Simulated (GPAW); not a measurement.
As2S:

```xyz
6
Lattice="-3.5065 3.5065 2.4859 3.5065 -3.5065 2.4859 3.5065 3.5065 -2.4859" Properties=species:S:1:pos:R:3 pbc="T T T"
As   -1.7532    3.5065    1.8644
As    1.7532    3.5065    1.8644
As    0.0000    1.7532    0.6215
As    0.0000    5.2597    0.6215
S     3.5065    0.0000    1.2430
S     0.0000    0.0000    2.4859
```

The cell comes from a database or a generator and needn't be the stable form of this composition.

| Item | Value |
| --- | --- |
| Program | GPAW 26.7.0 |
| Task | relaxation of cell and atoms |
| Functional | PBEsol |
| Dispersion | D3(BJ) |
| Potentials or basis | PAW data sets generated in the run's folder for this functional |
| Cutoff | 600 eV |
| Basis | pw |
| k mesh | 5 × 5 × 5 |
| Occupations | fermi-dirac, width 0.05 eV |
| Spin | no spin polarisation |

At the start: pressure -5.8 GPa; volume 20.38 Å³/atom.

Question: Where does the relaxation end?

Answer: Over 7 steps the energy falls by 27.9 meV/atom and the volume is 18.95 Å³/atom (-7.0 %); space group I4_1/amd (No. 141, to 0.05 Å).

The path:
```
step  energy change (eV)  largest force (eV/Å)  pressure (GPa)  volume (Å³)
   1              0.0000                0.0000           -5.78       122.26
   2             -0.0222                0.0000           -5.41       121.62
   3             -0.1597                0.0001            0.58       113.12
   4             -0.1613                0.0001           -0.01       113.82
   5             -0.1616                0.0001           -0.04       113.85
   6             -0.1670                0.0002           -0.28       113.95
   7             -0.1675                0.0002           -0.12       113.70
```

Final structure:
```
As S
1.0
    -3.40067    3.40067    2.45797
     3.40067   -3.40067    2.45797
     3.40067    3.40067   -2.45797
As S
4 2
Direct
  0.87500 0.12500 0.25000
  0.87500 0.62500 0.75000
  0.37500 0.12500 0.25000
  0.87500 0.12500 0.75000
  0.25000 0.75000 0.50000
  0.50000 0.50000 0.00000
```

Caveat: the real-space grid changes only in steps as the cell moves; pairwise dispersion overbinds metals, which lowers pressure and volume.

The PBEsol+D3(BJ) cell relaxation behind this (6 atoms in its input) needed 4.3 min on one thread of Arm Neoverse V1. The host was shared with other jobs.
